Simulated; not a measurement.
# Ionising ruthenium step by step, Ru to Ru²¹⁺

Aim: the successive ionisation energies of ruthenium, each ion in the ground configuration that NIST lists, set against the tabulated values. Each value is a difference of total energies (Δ-SCF).

Method: Dirac Kohn-Sham, BLYP, spin-unpolarised, spherical densities, finite nucleus; open shells fill j = l - 1/2 first. Code: a radial shooting solver on a logarithmic mesh, Libxc functionals.

## (1) The system

- element: ruthenium (Z = 44)
- charges: 0 to 21
- first configuration: [Kr] 4d7 5s1
- last configuration: [Ar] 3d5

## (2) Ru, [Kr] 4d7 5s1

The run's settings:

```text
Z 44
configuration [Kr] 4d7 5s1
relativity Dirac
functional b88,lyp
spin unpolarised
j_filling energy
nucleus finite rms 4.4809 fm
c 137.035999084
```

## (3) Ru⁺, [Kr] 4d7

Settings, as their differences from step 2:

```diff
@@ -1,3 +1,3 @@
 Z 44
-configuration [Kr] 4d7 5s1
+configuration [Kr] 4d7 5s0 5p0
 relativity Dirac
```

## (4) Ru²⁺, [Kr] 4d6

Settings, as their differences from step 3:

```diff
@@ -1,3 +1,3 @@
 Z 44
-configuration [Kr] 4d7 5s0 5p0
+configuration [Kr] 4d6
 relativity Dirac
```

## (5) Ru³⁺, [Kr] 4d5

Settings, as their differences from step 4:

```diff
@@ -1,3 +1,3 @@
 Z 44
-configuration [Kr] 4d6
+configuration [Kr] 4d5
 relativity Dirac
```

## (6) Ru⁴⁺, [Kr] 4d4

Settings, as their differences from step 5:

```diff
@@ -1,3 +1,3 @@
 Z 44
-configuration [Kr] 4d5
+configuration [Kr] 4d4
 relativity Dirac
```

## (7) Ru⁵⁺, [Kr] 4d3

Settings, as their differences from step 6:

```diff
@@ -1,3 +1,3 @@
 Z 44
-configuration [Kr] 4d4
+configuration [Kr] 4d3 5s0 5p0
 relativity Dirac
```

## (8) Ru⁶⁺, [Kr] 4d2

Settings, as their differences from step 7:

```diff
@@ -1,3 +1,3 @@
 Z 44
-configuration [Kr] 4d3 5s0 5p0
+configuration [Kr] 4d2 5s0 5p0
 relativity Dirac
```

## (9) Ru⁷⁺, [Kr] 4d1

Settings, as their differences from step 8:

```diff
@@ -1,3 +1,3 @@
 Z 44
-configuration [Kr] 4d2 5s0 5p0
+configuration [Kr] 4d1 5s0 5p0
 relativity Dirac
```

## (10) Ru⁸⁺, [Kr]

Settings, as their differences from step 9:

```diff
@@ -1,3 +1,3 @@
 Z 44
-configuration [Kr] 4d1 5s0 5p0
+configuration [Kr]
 relativity Dirac
```

## (11) Ru⁹⁺, [Ar] 3d10 4s2 4p5

Settings, as their differences from step 10:

```diff
@@ -1,3 +1,3 @@
 Z 44
-configuration [Kr]
+configuration [Ar] 3d10 4s2 4p5 5s0 4d0
 relativity Dirac
```

## (12) Ru¹⁰⁺, [Ar] 3d10 4s2 4p4

Settings, as their differences from step 11:

```diff
@@ -1,3 +1,3 @@
 Z 44
-configuration [Ar] 3d10 4s2 4p5 5s0 4d0
+configuration [Ar] 3d10 4s2 4p4
 relativity Dirac
```

## (13) Ru¹¹⁺, [Ar] 3d10 4s2 4p3

Settings, as their differences from step 12:

```diff
@@ -1,3 +1,3 @@
 Z 44
-configuration [Ar] 3d10 4s2 4p4
+configuration [Ar] 3d10 4s2 4p3
 relativity Dirac
```

## (14) Ru¹²⁺, [Ar] 3d10 4s2 4p2

Settings, as their differences from step 13:

```diff
@@ -1,3 +1,3 @@
 Z 44
-configuration [Ar] 3d10 4s2 4p3
+configuration [Ar] 3d10 4s2 4p2
 relativity Dirac
```

## (15) Ru¹³⁺, [Ar] 3d10 4s2 4p1

Settings, as their differences from step 14:

```diff
@@ -1,3 +1,3 @@
 Z 44
-configuration [Ar] 3d10 4s2 4p2
+configuration [Ar] 3d10 4s2 4p1
 relativity Dirac
```

## (16) Ru¹⁴⁺, [Ar] 3d10 4s2

Settings, as their differences from step 15:

```diff
@@ -1,3 +1,3 @@
 Z 44
-configuration [Ar] 3d10 4s2 4p1
+configuration [Ar] 3d10 4s2
 relativity Dirac
```

## (17) Ru¹⁵⁺, [Ar] 3d10 4s1

Settings, as their differences from step 16:

```diff
@@ -1,3 +1,3 @@
 Z 44
-configuration [Ar] 3d10 4s2
+configuration [Ar] 3d10 4s1
 relativity Dirac
```

## (18) Ru¹⁶⁺, [Ar] 3d10

Settings, as their differences from step 17:

```diff
@@ -1,3 +1,3 @@
 Z 44
-configuration [Ar] 3d10 4s1
+configuration [Ar] 3d10 4s0 4p0
 relativity Dirac
```

## (19) Ru¹⁷⁺, [Ar] 3d9

Settings, as their differences from step 18:

```diff
@@ -1,3 +1,3 @@
 Z 44
-configuration [Ar] 3d10 4s0 4p0
+configuration [Ar] 3d9
 relativity Dirac
```

## (20) Ru¹⁸⁺, [Ar] 3d8

Settings, as their differences from step 19:

```diff
@@ -1,3 +1,3 @@
 Z 44
-configuration [Ar] 3d9
+configuration [Ar] 3d8 4s0 4p0
 relativity Dirac
```

## (21) Ru¹⁹⁺, [Ar] 3d7

Settings, as their differences from step 20:

```diff
@@ -1,3 +1,3 @@
 Z 44
-configuration [Ar] 3d8 4s0 4p0
+configuration [Ar] 3d7 4s0 4p0
 relativity Dirac
```

## (22) Ru²⁰⁺, [Ar] 3d6

Settings, as their differences from step 21:

```diff
@@ -1,3 +1,3 @@
 Z 44
-configuration [Ar] 3d7 4s0 4p0
+configuration [Ar] 3d6
 relativity Dirac
```

## (23) Ru²¹⁺, [Ar] 3d5

Settings, as their differences from step 22:

```diff
@@ -1,3 +1,3 @@
 Z 44
-configuration [Ar] 3d6
+configuration [Ar] 3d5
 relativity Dirac
```

Q: Predict the outcome of this session. Wanted: for each run, species; configuration; Δ-SCF; −ε(HOMO); NIST; error.

The runs gave:

```tsv
species	configuration	Δ-SCF (eV)	−ε(HOMO) (eV)	NIST (eV)	error (%)
Ru	[Kr] 4d7 5s1	7.354	4.232	7.361 (exp.)	-0.1
Ru⁺	[Kr] 4d7	17.919	12.311	16.8 (semi-emp.)	+6.9
Ru²⁺	[Kr] 4d6	30.284	23.832	28.470 (semi-emp.)	+6.4
Ru³⁺	[Kr] 4d5	44.107	36.977	45 (theory)	-2.0
Ru⁴⁺	[Kr] 4d4	59.649	51.897	59 (theory)	+1.1
Ru⁵⁺	[Kr] 4d3	75.841	67.578	76 (theory)	-0.2
Ru⁶⁺	[Kr] 4d2	92.989	84.263	93 (theory)	-0.0
Ru⁷⁺	[Kr] 4d1	111.01	101.86	110 (theory)	+0.9
Ru⁸⁺	[Kr]	178.27	167.64	178.41 (semi-emp.)	-0.1
Ru⁹⁺	[Ar] 3d10 4s2 4p5	199.90	189.00	198 (theory)	+1.0
Ru¹⁰⁺	[Ar] 3d10 4s2 4p4	222.04	210.89	220 (theory)	+1.0
Ru¹¹⁺	[Ar] 3d10 4s2 4p3	244.66	233.27	245 (theory)	-0.1
Ru¹²⁺	[Ar] 3d10 4s2 4p2	272.86	261.06	271 (theory)	+0.7
Ru¹³⁺	[Ar] 3d10 4s2 4p1	296.71	284.72	295.9 (semi-emp.)	+0.3
Ru¹⁴⁺	[Ar] 3d10 4s2	353.39	340.89	348 (theory)	+1.5
Ru¹⁵⁺	[Ar] 3d10 4s1	378.72	365.92	376.3 (exp.)	+0.7
Ru¹⁶⁺	[Ar] 3d10	670.33	641.98	670 (theory)	+0.0
Ru¹⁷⁺	[Ar] 3d9	728.14	698.96	723 (theory)	+0.7
Ru¹⁸⁺	[Ar] 3d8	787.58	757.59	784 (theory)	+0.5
Ru¹⁹⁺	[Ar] 3d7	848.63	817.84	845 (theory)	+0.4
Ru²⁰⁺	[Ar] 3d6	911.26	879.68	905 (theory)	+0.7
```

**Reading.** Reference values: NIST Atomic Spectra Database (exp. measured, semi-emp. semi-empirical, theory a theoretical value adopted there). The steepest step, after dividing by the final charge, comes at Ru¹⁶⁺ in [Ar] 3d10, where the value goes from 378.72 to 670.33 eV. There the highest level belongs to another shell. Against the measured or semi-empirical entries the Δ-SCF values err by +2.3 % on average (signed), at worst +6.9 % (Ru⁺). Minus the highest eigenvalue gives 58 to 97 % of the Δ-SCF value along the ladder. Spin polarisation and multiplet splitting are left out, so open shells lie too high by an amount that depends on their filling.

**Sources of the measured values.**

NIST Atomic Spectra Database reports: ionisation energy of Ru 7.3605 eV; ionisation energy of Ru¹⁵⁺ 376.25 ± 0.1 eV.

Cost: 22 timed runs behind this needed 0.08 to 0.14 s of wall time each (median 0.1 s), on one thread (processor not recorded).
